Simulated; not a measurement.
# AlN: a point defect seen from the nuclei (Ge on an N site), part 3 of 3

How do the nuclei near a point defect see it? The defect is Ge on an N site in AlN (cell charge -1), first unrelaxed. The cell is a supercell built from an entry of the Crystallography Open Database (COD; perhaps a calculated or model structure). Planned: a single point, then a relaxation, then a check of chi_scale with xc_grid.

DFT, PBE, plane-wave PAW, default files, scalar-relativistic, as far as a step names no other.

## 4. Trying other settings (scf.initial_density.chi_scale = 0.3, basis.xc_grid = 1)

A COD entry behind a cell of this session may itself be a prediction, so a difference from it is no test against experiment.

input.yaml reads:

```yaml
crystal:
  lattice:
    - [0.0, 5.907, 5.907]
    - [5.907, 0.0, 5.907]
    - [5.907, 5.907, 0.0]
  atoms:
    - { symbol: Al, position: [0.0, 0.0, 0.0] }
    - { symbol: Al, position: [0.0, 0.0, 0.3333333333] }
    - { symbol: Al, position: [0.0, 0.0, 0.6666666667] }
    - { symbol: Al, position: [0.0, 0.3333333333, 0.0] }
    - { symbol: Al, position: [0.0, 0.3333333333, 0.3333333333] }
    - { symbol: Al, position: [0.0, 0.3333333333, 0.6666666667] }
    - { symbol: Al, position: [0.0, 0.6666666667, 0.0] }
    - { symbol: Al, position: [0.0, 0.6666666667, 0.3333333333] }
    - { symbol: Al, position: [0.0, 0.6666666667, 0.6666666667] }
    - { symbol: Al, position: [0.3333333333, 0.0, 0.0] }
    - { symbol: Al, position: [0.3333333333, 0.0, 0.3333333333] }
    - { symbol: Al, position: [0.3333333333, 0.0, 0.6666666667] }
    - { symbol: Al, position: [0.3333333333, 0.3333333333, 0.0] }
    - { symbol: Al, position: [0.3333333333, 0.3333333333, 0.3333333333] }
    - { symbol: Al, position: [0.3333333333, 0.3333333333, 0.6666666667] }
    - { symbol: Al, position: [0.3333333333, 0.6666666667, 0.0] }
    - { symbol: Al, position: [0.3333333333, 0.6666666667, 0.3333333333] }
    - { symbol: Al, position: [0.3333333333, 0.6666666667, 0.6666666667] }
    - { symbol: Al, position: [0.6666666667, 0.0, 0.0] }
    - { symbol: Al, position: [0.6666666667, 0.0, 0.3333333333] }
    - { symbol: Al, position: [0.6666666667, 0.0, 0.6666666667] }
    - { symbol: Al, position: [0.6666666667, 0.3333333333, 0.0] }
    - { symbol: Al, position: [0.6666666667, 0.3333333333, 0.3333333333] }
    - { symbol: Al, position: [0.6666666667, 0.3333333333, 0.6666666667] }
    - { symbol: Al, position: [0.6666666667, 0.6666666667, 0.0] }
    - { symbol: Al, position: [0.6666666667, 0.6666666667, 0.3333333333] }
    - { symbol: Al, position: [0.6666666667, 0.6666666667, 0.6666666667] }
    - { symbol: Ge, position: [0.1666666667, 0.1666666667, 0.1666666667] }
    - { symbol: "N", position: [0.1666666667, 0.1666666667, 0.5] }
    - { symbol: "N", position: [0.1666666667, 0.1666666667, 0.8333333333] }
    - { symbol: "N", position: [0.1666666667, 0.5, 0.1666666667] }
    - { symbol: "N", position: [0.1666666667, 0.5, 0.5] }
    - { symbol: "N", position: [0.1666666667, 0.5, 0.8333333333] }
    - { symbol: "N", position: [0.1666666667, 0.8333333333, 0.1666666667] }
    - { symbol: "N", position: [0.1666666667, 0.8333333333, 0.5] }
    - { symbol: "N", position: [0.1666666667, 0.8333333333, 0.8333333333] }
    - { symbol: "N", position: [0.5, 0.1666666667, 0.1666666667] }
    - { symbol: "N", position: [0.5, 0.1666666667, 0.5] }
    - { symbol: "N", position: [0.5, 0.1666666667, 0.8333333333] }
    - { symbol: "N", position: [0.5, 0.5, 0.1666666667] }
    - { symbol: "N", position: [0.5, 0.5, 0.5] }
    - { symbol: "N", position: [0.5, 0.5, 0.8333333333] }
    - { symbol: "N", position: [0.5, 0.8333333333, 0.1666666667] }
    - { symbol: "N", position: [0.5, 0.8333333333, 0.5] }
    - { symbol: "N", position: [0.5, 0.8333333333, 0.8333333333] }
    - { symbol: "N", position: [0.8333333333, 0.1666666667, 0.1666666667] }
    - { symbol: "N", position: [0.8333333333, 0.1666666667, 0.5] }
    - { symbol: "N", position: [0.8333333333, 0.1666666667, 0.8333333333] }
    - { symbol: "N", position: [0.8333333333, 0.5, 0.1666666667] }
    - { symbol: "N", position: [0.8333333333, 0.5, 0.5] }
    - { symbol: "N", position: [0.8333333333, 0.5, 0.8333333333] }
    - { symbol: "N", position: [0.8333333333, 0.8333333333, 0.1666666667] }
    - { symbol: "N", position: [0.8333333333, 0.8333333333, 0.5] }
    - { symbol: "N", position: [0.8333333333, 0.8333333333, 0.8333333333] }
total_charge: -1
kpoints:
  mp_grid: { grid: [3, 3, 3] }
scf:
  occupations: { method: fermi_dirac, width: 0.01 }
  initial_density: { chi_scale: 0.3 }
hamiltonian:
  xc: pbe
  pseudopotentials: { kind: paw }
output:
  forces: true
  stress: true
  populations: true
  efg:
    quadrupole_moments_barn: { Al: 0.1466, Ge: -0.196, "N": 0.02044 }
    contact_densities: true
  write_density: true
  write_potential: true
  elf: true
  volumetric_format: npy
basis:
  xc_grid: 1
```

Run with:

```sh
$ dft run input.yaml --threads 1 --pin off --max-ram 3072MiB --backend cpu --events-out ev --progress --plain --runs-dir out
```

Output:

```text
Warning: RAYON_NUM_THREADS=1 ignored (pool sized by the plan → 1); use --threads N
[... 10 set-up lines as earlier in the session ...]
Crystal: 54 atoms, lattice volume = 412.222 Å³
Basis set: ecut = 420 eV, 7991 PW (Γ)
Bands: 167, of which v1, the nominal top of the filled ones, is band 113 counted from 1 (112 counted from 0)
[... 2 set-up lines as earlier in the session ...]
k-points: 4 of 27
[... 7 set-up lines as earlier in the session ...]
Initial density: superposition of atomic densities (chi_scale 0.3, normalization cell, long waves kept whole (reshape's long-wave potential 1.15 eV rms))
[... 2 set-up lines as earlier in the session ...]
SCF iter   1: F=—  HF=-28861.081858 eV  |F-HF|=—  |Δ(HF+E_count)|=         —  Δρ=9.47e-2  dr2=1.34e2  ethr=3.10e-3  ⟨swp⟩=10.0  Hψ=4241  notcnv=0  defer=56
preconditioner: auto → Resta (q_TF=auto, 2.468 Å⁻¹)  ε∞=4.1  [insulator: Δε(μ)=0.731 eV  Ē_g=15.324 eV  σ=0.010 eV  W_gap=1.00  n_scr=112 (ndim 8)  ℏωp=26.9 eV  f_vac=0.000  D(μ)=0.00/eV (n_scr^D=0)  ε∞_Penn≈4.1]
SCF iter   2: F=—  HF=-28828.716561 eV  |F-HF|=—  |Δ(HF+E_count)|=    3.24e1  Δρ=4.36e-2  dr2=2.12e1  ethr=3.10e-3  ⟨swp⟩=4.0  Hψ=1727  notcnv=0  defer=196
SCF iter   3: F=—  HF=-28821.258359 eV  |F-HF|=—  |Δ(HF+E_count)|=    7.46e0  Δρ=2.06e-2  dr2=2.33e0  ethr=3.10e-3  ⟨swp⟩=4.5  Hψ=1422  notcnv=0  defer=189
SCF iter   4: F=—  HF=-28820.322939 eV  |F-HF|=—  |Δ(HF+E_count)|=   9.35e-1  Δρ=7.16e-3  dr2=2.05e-1  ethr=1.03e-3  ⟨swp⟩=3.5  Hψ=1273  notcnv=0  defer=191
SCF iter   5: F=—  HF=-28820.273022 eV  |F-HF|=—  |Δ(HF+E_count)|=   4.99e-2  Δρ=1.76e-3  dr2=1.45e-2  ethr=9.05e-5  ⟨swp⟩=3.5  Hψ=1275  notcnv=0  defer=192
SCF iter   6: F=—  HF=-28820.268918 eV  |F-HF|=—  |Δ(HF+E_count)|=   4.10e-3  Δρ=1.24e-3  dr2=4.62e-3  ethr=6.40e-6  ⟨swp⟩=3.5  Hψ=978  notcnv=0  defer=192
SCF iter   7: F=—  HF=-28820.267261 eV  |F-HF|=—  |Δ(HF+E_count)|=   1.66e-3  Δρ=1.32e-4  dr2=7.09e-5  ethr=2.05e-6  ⟨swp⟩=2.0  Hψ=946  notcnv=0  defer=192
SCF iter   8: F=—  HF=-28820.267665 eV  |F-HF|=—  |Δ(HF+E_count)|=   4.04e-4  Δρ=6.30e-5  dr2=1.27e-5  ethr=3.14e-8  ⟨swp⟩=2.0  Hψ=976  notcnv=0  defer=192
SCF iter   9: F=—  HF=-28820.267662 eV  |F-HF|=—  |Δ(HF+E_count)|=   2.68e-6  Δρ=1.35e-5  dr2=9.45e-7  ethr=5.62e-9  ⟨swp⟩=2.0  Hψ=928  notcnv=0  defer=192
SCF iter  10: F=-28820.267662 eV  HF=-28820.267662 eV  |F-HF|=2.62e-8  |Δ(HF+E_count)|=   3.12e-7  Δρ=3.15e-6  dr2=4.15e-8  ethr=4.42e-11  ⟨swp⟩=33.8  Hψ=8710  notcnv=0
SCF 1 converged in 10 iterations: F = -28820.267662 eV  dr2 = 4.15e-8
SCF converged after 10 iterations
Free energy (F): -28820.267662 eV
Harris-Foulkes:  -28820.267662 eV  (|F-HF|=2.62e-8)
Internal energy: -28820.267662 eV  (E = F + TS)
E sigma→0 (E₀):  -28820.267662 eV
Fermi energy:    16.127916 eV
--- Per-component energies (eV) ---
[... 15 lines left out ...]
--- Forces (eV/Å), atoms counted from 1 ---
  atom   1  Al     0.22578395     0.22578395     0.22578395
  atom   2  Al     0.00000000    -0.00000000    -6.13112034
  atom   3  Al    -0.22578395    -0.22578395     0.22578395
  atom   4  Al     0.00000000    -6.13112034    -0.00000000
  atom   5  Al     6.13112034    -0.00000000    -0.00000000
  atom   6  Al    -0.33425035     0.33425035     0.00000000
[... 48 lines left out ...]
  max |Σ_I F_I| component: 2.96e-15 eV/Å
--- Stress (GPa, compression-positive) ---
       43.652967      -0.000000      -0.000000
       -0.000000      43.652967       0.000000
        0.000000      -0.000000      43.652967
  P = ⅓ Tr σ = 43.6530 GPa (436.530 kbar)
--- PAW observables at the nuclei: V_zz in 10²¹ V/m², potentials from the cell's mean, atoms counted from 1 ---
  atom   1  Al V_zz =    -0.053723   η = 0.0000   by run symmetry: allowed   C_q = -0.1904 MHz
            electrostatic potential = -1236.190013 V   contact ρ = 10079.138868 e/Å³
  atom   2  Al V_zz =    -3.875642   η = 0.0000   by run symmetry: allowed   C_q = -13.7383 MHz
            electrostatic potential = -1237.313624 V   contact ρ = 10080.793337 e/Å³
  atom   3  Al V_zz =    -0.053723   η = 0.0000   by run symmetry: allowed   C_q = -0.1904 MHz
            electrostatic potential = -1236.190013 V   contact ρ = 10079.138868 e/Å³
  atom   4  Al V_zz =    -3.875642   η = 0.0000   by run symmetry: allowed   C_q = -13.7383 MHz
            electrostatic potential = -1237.313624 V   contact ρ = 10080.793337 e/Å³
  atom   5  Al V_zz =    -3.875642   η = 0.0000   by run symmetry: allowed   C_q = -13.7383 MHz
            electrostatic potential = -1237.313624 V   contact ρ = 10080.793337 e/Å³
  atom   6  Al V_zz =    +0.205438   η = 0.9951   by run symmetry: allowed   C_q = +0.7282 MHz
            electrostatic potential = -1236.161545 V   contact ρ = 10079.124586 e/Å³
  atom   7  Al V_zz =    -0.053723   η = 0.0000   by run symmetry: allowed   C_q = -0.1904 MHz
            electrostatic potential = -1236.190013 V   contact ρ = 10079.138868 e/Å³
  atom   8  Al V_zz =    +0.205438   η = 0.9951   by run symmetry: allowed   C_q = +0.7282 MHz
            electrostatic potential = -1236.161545 V   contact ρ = 10079.124586 e/Å³
  atom   9  Al V_zz =    +0.205438   η = 0.9951   by run symmetry: allowed   C_q = +0.7282 MHz
            electrostatic potential = -1236.161545 V   contact ρ = 10079.124586 e/Å³
  atom  10  Al V_zz =    -3.875642   η = 0.0000   by run symmetry: allowed   C_q = -13.7383 MHz
            electrostatic potential = -1237.313624 V   contact ρ = 10080.793337 e/Å³
  atom  11  Al V_zz =    -3.875642   η = 0.0000   by run symmetry: allowed   C_q = -13.7383 MHz
            electrostatic potential = -1237.313624 V   contact ρ = 10080.793337 e/Å³
  atom  12  Al V_zz =    +0.205438   η = 0.9951   by run symmetry: allowed   C_q = +0.7282 MHz
            electrostatic potential = -1236.161545 V   contact ρ = 10079.124586 e/Å³
  atom  13  Al V_zz =    -3.875642   η = 0.0000   by run symmetry: allowed   C_q = -13.7383 MHz
            electrostatic potential = -1237.313624 V   contact ρ = 10080.793337 e/Å³
  atom  14  Al V_zz =    -0.053723   η = 0.0000   by run symmetry: allowed   C_q = -0.1904 MHz
            electrostatic potential = -1236.190013 V   contact ρ = 10079.138868 e/Å³
  atom  15  Al V_zz =    -0.053723   η = 0.0000   by run symmetry: allowed   C_q = -0.1904 MHz
            electrostatic potential = -1236.190013 V   contact ρ = 10079.138868 e/Å³
  atom  16  Al V_zz =    +0.205438   η = 0.9951   by run symmetry: allowed   C_q = +0.7282 MHz
            electrostatic potential = -1236.161545 V   contact ρ = 10079.124586 e/Å³
  atom  17  Al V_zz =    -0.053723   η = 0.0000   by run symmetry: allowed   C_q = -0.1904 MHz
            electrostatic potential = -1236.190013 V   contact ρ = 10079.138868 e/Å³
  atom  18  Al V_zz =    +0.205438   η = 0.9951   by run symmetry: allowed   C_q = +0.7282 MHz
            electrostatic potential = -1236.161545 V   contact ρ = 10079.124586 e/Å³
  atom  19  Al V_zz =    -0.053723   η = 0.0000   by run symmetry: allowed   C_q = -0.1904 MHz
            electrostatic potential = -1236.190013 V   contact ρ = 10079.138868 e/Å³
  atom  20  Al V_zz =    +0.205438   η = 0.9951   by run symmetry: allowed   C_q = +0.7282 MHz
            electrostatic potential = -1236.161545 V   contact ρ = 10079.124586 e/Å³
  atom  21  Al V_zz =    +0.205438   η = 0.9951   by run symmetry: allowed   C_q = +0.7282 MHz
            electrostatic potential = -1236.161545 V   contact ρ = 10079.124586 e/Å³
  atom  22  Al V_zz =    +0.205438   η = 0.9951   by run symmetry: allowed   C_q = +0.7282 MHz
            electrostatic potential = -1236.161545 V   contact ρ = 10079.124586 e/Å³
  atom  23  Al V_zz =    -0.053723   η = 0.0000   by run symmetry: allowed   C_q = -0.1904 MHz
            electrostatic potential = -1236.190013 V   contact ρ = 10079.138868 e/Å³
  atom  24  Al V_zz =    +0.205438   η = 0.9951   by run symmetry: allowed   C_q = +0.7282 MHz
            electrostatic potential = -1236.161545 V   contact ρ = 10079.124586 e/Å³
  atom  25  Al V_zz =    +0.205438   η = 0.9951   by run symmetry: allowed   C_q = +0.7282 MHz
            electrostatic potential = -1236.161545 V   contact ρ = 10079.124586 e/Å³
  atom  26  Al V_zz =    +0.205438   η = 0.9951   by run symmetry: allowed   C_q = +0.7282 MHz
            electrostatic potential = -1236.161545 V   contact ρ = 10079.124586 e/Å³
  atom  27  Al V_zz =    +0.000000   η = 0.0000   by run symmetry: forbidden   C_q = +0.0000 MHz
            electrostatic potential = -1236.007987 V   contact ρ = 10079.106756 e/Å³
  atom  28  Ge V_zz =    -0.000000   η = 0.0000   by run symmetry: forbidden   C_q = +0.0000 MHz
            electrostatic potential = -4330.845074 V   contact ρ = 210267.612654 e/Å³
  atom  29  N  V_zz =    -1.055434   η = 0.0558   by run symmetry: allowed   C_q = -0.5216 MHz
            electrostatic potential = -522.583446 V   contact ρ = 1412.308363 e/Å³
  atom  30  N  V_zz =    -1.055434   η = 0.0558   by run symmetry: allowed   C_q = -0.5216 MHz
            electrostatic potential = -522.583446 V   contact ρ = 1412.308363 e/Å³
  atom  31  N  V_zz =    -1.055434   η = 0.0558   by run symmetry: allowed   C_q = -0.5216 MHz
            electrostatic potential = -522.583446 V   contact ρ = 1412.308363 e/Å³
  atom  32  N  V_zz =    +0.198263   η = 0.0000   by run symmetry: allowed   C_q = +0.0980 MHz
            electrostatic potential = -522.225791 V   contact ρ = 1412.127507 e/Å³
  atom  33  N  V_zz =    -1.055434   η = 0.0558   by run symmetry: allowed   C_q = -0.5216 MHz
            electrostatic potential = -522.583446 V   contact ρ = 1412.308363 e/Å³
  atom  34  N  V_zz =    -1.055434   η = 0.0558   by run symmetry: allowed   C_q = -0.5216 MHz
            electrostatic potential = -522.583446 V   contact ρ = 1412.308363 e/Å³
  atom  35  N  V_zz =    -1.055434   η = 0.0558   by run symmetry: allowed   C_q = -0.5216 MHz
            electrostatic potential = -522.583446 V   contact ρ = 1412.308363 e/Å³
  atom  36  N  V_zz =    +0.198263   η = 0.0000   by run symmetry: allowed   C_q = +0.0980 MHz
            electrostatic potential = -522.225791 V   contact ρ = 1412.127507 e/Å³
  atom  37  N  V_zz =    -1.055434   η = 0.0558   by run symmetry: allowed   C_q = -0.5216 MHz
            electrostatic potential = -522.583446 V   contact ρ = 1412.308363 e/Å³
  atom  38  N  V_zz =    +0.198263   η = 0.0000   by run symmetry: allowed   C_q = +0.0980 MHz
            electrostatic potential = -522.225791 V   contact ρ = 1412.127507 e/Å³
  atom  39  N  V_zz =    -1.055434   η = 0.0558   by run symmetry: allowed   C_q = -0.5216 MHz
            electrostatic potential = -522.583446 V   contact ρ = 1412.308363 e/Å³
  atom  40  N  V_zz =    +0.198263   η = 0.0000   by run symmetry: allowed   C_q = +0.0980 MHz
            electrostatic potential = -522.225791 V   contact ρ = 1412.127507 e/Å³
  atom  41  N  V_zz =    +0.198263   η = 0.0000   by run symmetry: allowed   C_q = +0.0980 MHz
            electrostatic potential = -522.225791 V   contact ρ = 1412.127507 e/Å³
  atom  42  N  V_zz =    -0.082165   η = 0.0000   by run symmetry: allowed   C_q = -0.0406 MHz
            electrostatic potential = -522.174561 V   contact ρ = 1412.128536 e/Å³
  atom  43  N  V_zz =    -1.055434   η = 0.0558   by run symmetry: allowed   C_q = -0.5216 MHz
            electrostatic potential = -522.583446 V   contact ρ = 1412.308363 e/Å³
  atom  44  N  V_zz =    -0.082165   η = 0.0000   by run symmetry: allowed   C_q = -0.0406 MHz
            electrostatic potential = -522.174561 V   contact ρ = 1412.128536 e/Å³
  atom  45  N  V_zz =    -0.082165   η = 0.0000   by run symmetry: allowed   C_q = -0.0406 MHz
            electrostatic potential = -522.174561 V   contact ρ = 1412.128536 e/Å³
  atom  46  N  V_zz =    -1.055434   η = 0.0558   by run symmetry: allowed   C_q = -0.5216 MHz
            electrostatic potential = -522.583446 V   contact ρ = 1412.308363 e/Å³
  atom  47  N  V_zz =    -1.055434   η = 0.0558   by run symmetry: allowed   C_q = -0.5216 MHz
            electrostatic potential = -522.583446 V   contact ρ = 1412.308363 e/Å³
  atom  48  N  V_zz =    +0.198263   η = 0.0000   by run symmetry: allowed   C_q = +0.0980 MHz
            electrostatic potential = -522.225791 V   contact ρ = 1412.127507 e/Å³
  atom  49  N  V_zz =    -1.055434   η = 0.0558   by run symmetry: allowed   C_q = -0.5216 MHz
            electrostatic potential = -522.583446 V   contact ρ = 1412.308363 e/Å³
  atom  50  N  V_zz =    -0.082165   η = 0.0000   by run symmetry: allowed   C_q = -0.0406 MHz
            electrostatic potential = -522.174561 V   contact ρ = 1412.128536 e/Å³
  atom  51  N  V_zz =    -0.082165   η = 0.0000   by run symmetry: allowed   C_q = -0.0406 MHz
            electrostatic potential = -522.174561 V   contact ρ = 1412.128536 e/Å³
  atom  52  N  V_zz =    +0.198263   η = 0.0000   by run symmetry: allowed   C_q = +0.0980 MHz
            electrostatic potential = -522.225791 V   contact ρ = 1412.127507 e/Å³
  atom  53  N  V_zz =    -0.082165   η = 0.0000   by run symmetry: allowed   C_q = -0.0406 MHz
            electrostatic potential = -522.174561 V   contact ρ = 1412.128536 e/Å³
  atom  54  N  V_zz =    +0.198263   η = 0.0000   by run symmetry: allowed   C_q = +0.0980 MHz
            electrostatic potential = -522.225791 V   contact ρ = 1412.127507 e/Å³
--- Band table (eV) ---
[... 4 lines left out ...]
--- Löwdin populations: 54 sites ---
  site symbol       q [e]
[... 54 lines left out ...]
  spilling = 0.009921 (of n_electrons = 226.000000)
```

Run time: 44 s. Hardware: 1 thread of Intel Xeon Platinum 8488C (Sapphire Rapids), shared host; peak memory 0.97 GiB.

At the end: gap on the mesh 3.48 eV, largest force 6.131 eV/Å, pressure 43.7 GPa.

Beside the values of step 2 (V_zz in 10²¹ V/m²):

```
site          atoms  V_zz, PBE  V_zz, new settings  η, PBE  η, new settings
  Ge             28       0.00                0.00       –                –
 Al2     2, 4, 5, …      -3.88               -3.88    0.00             0.00
 N29  29, 30, 31, …      -1.06               -1.06    0.06             0.06
 Al1     1, 3, 7, …     -0.054              -0.054    0.00             0.00
 N42  42, 44, 45, …     -0.082              -0.082    0.00             0.00
 Al6     6, 8, 9, …       0.21                0.21    1.00             1.00
 N32  32, 36, 38, …       0.20                0.20    0.00             0.00
Al27             27       0.00                0.00       –                –
```

The sizes of the gradients above 0.15 moved by less than 0.1 % at any site. The free energy stayed within 0.1 meV/atom.

## 5. From gradients to spectra (values of step 3)

²⁷Al (I = 5/2, Q = 146.6 mb) at 11.7 T, Larmor frequency 129.9 MHz. Second-order quadrupolar shifts of the central transition; chemical shifts are not computed, so all sites share one zero.

```
site  count  C_Q (MHz)     η  ν_Q (MHz)  δ_QIS (ppm)
 Al2      6      -17.0  0.00       2.56       -103.2
 Al1      8      0.211  0.00      0.032          0.0
 Al6     12       1.27  1.00      0.191         -0.8
Al27      1          0     –          0          0.0
```

²⁷Al central transition, under fast magic-angle spinning:

kHz, intensity and a bar:
```
    -34.4          0 
    -31.6          1 
    -28.9          1 
    -26.1          2 
    -23.4          2 
    -20.7         16 #####
    -17.9         12 ####
    -15.2         10 ###
    -12.4         10 ###
     -9.7         11 ###
     -6.9         17 #####
     -4.2         13 ####
     -1.5        100 ##############################
      1.3         95 #############################
```

## 6. Outcome

This closing draws on all 3 parts.

```
                                                                                         quantity                                                                                                                           value
                                                                                   state (step 3)                                                            gap on the mesh 2.81 eV, largest force 0.020 eV/Å, pressure 42.2 GPa
                                                                 V_zz by site, step 3 (10²¹ V/m²)                                              Ge 0.00, Al2 -4.81, N29 -2.21, Al1 0.059, N42 -0.35, Al6 0.36, N32 0.27, Al27 0.00
                                                                      largest C_Q in size, step 3                                                                                                           17.0 MHz, ²⁷Al at Al2
                                                             step 3 (ions relaxed) against step 2  75 % in the median, over a factor of two at the site that moves most (small gradients counted from 0.15; N42, -0.082 to -0.35)
step 4 (scf.initial_density.chi_scale = 0.3, basis.xc_grid = 1) against step 2, before relaxation                                                                                                     less than 0.1 % at any site
```

Site Al2 (5 N at 1.86–2.01 Å) carries the largest gradient. The runs allow no spin. A pressure this high points to a host entry that was measured under pressure or has misplaced atoms, so the cell need not be the everyday compound of that formula. The relaxation kept the symmetry Fm-3m, so a distorted place of lower energy may have been missed. The cell stands at 42 GPa, so host cell and defect together are far from ambient conditions, and the values don't describe a crystal at zero pressure. Moves of at most 0.14 Å on relaxation changed gradients by over a factor of two (gradients over 0.15 counted), so small moves matter. At 11.7 T the ²⁷Al line of the largest coupling listed spans about 29 kHz under magic-angle spinning and 70 kHz static, from the quadrupolar part alone (no shift anisotropy). The defect repeats with the cell of 54 atoms, so it feels its images: sites between two images don't show the values beside a lone defect, and zeros or small values of η there can come from the images' arrangement. The relaxation keeps the site symmetry m-3m of the start, so the impurity can't leave its site; a start off the site could end lower. A uniform background compensates the cell's charge. The cell keeps the host's lattice, where the PBE pressure is 42 GPa (in a charged cell this depends on the convention for the mean potential).

The gaps are Kohn-Sham values of a semilocal functional, not quasiparticle or optical gaps. Such gaps usually fall short of the measured ones.
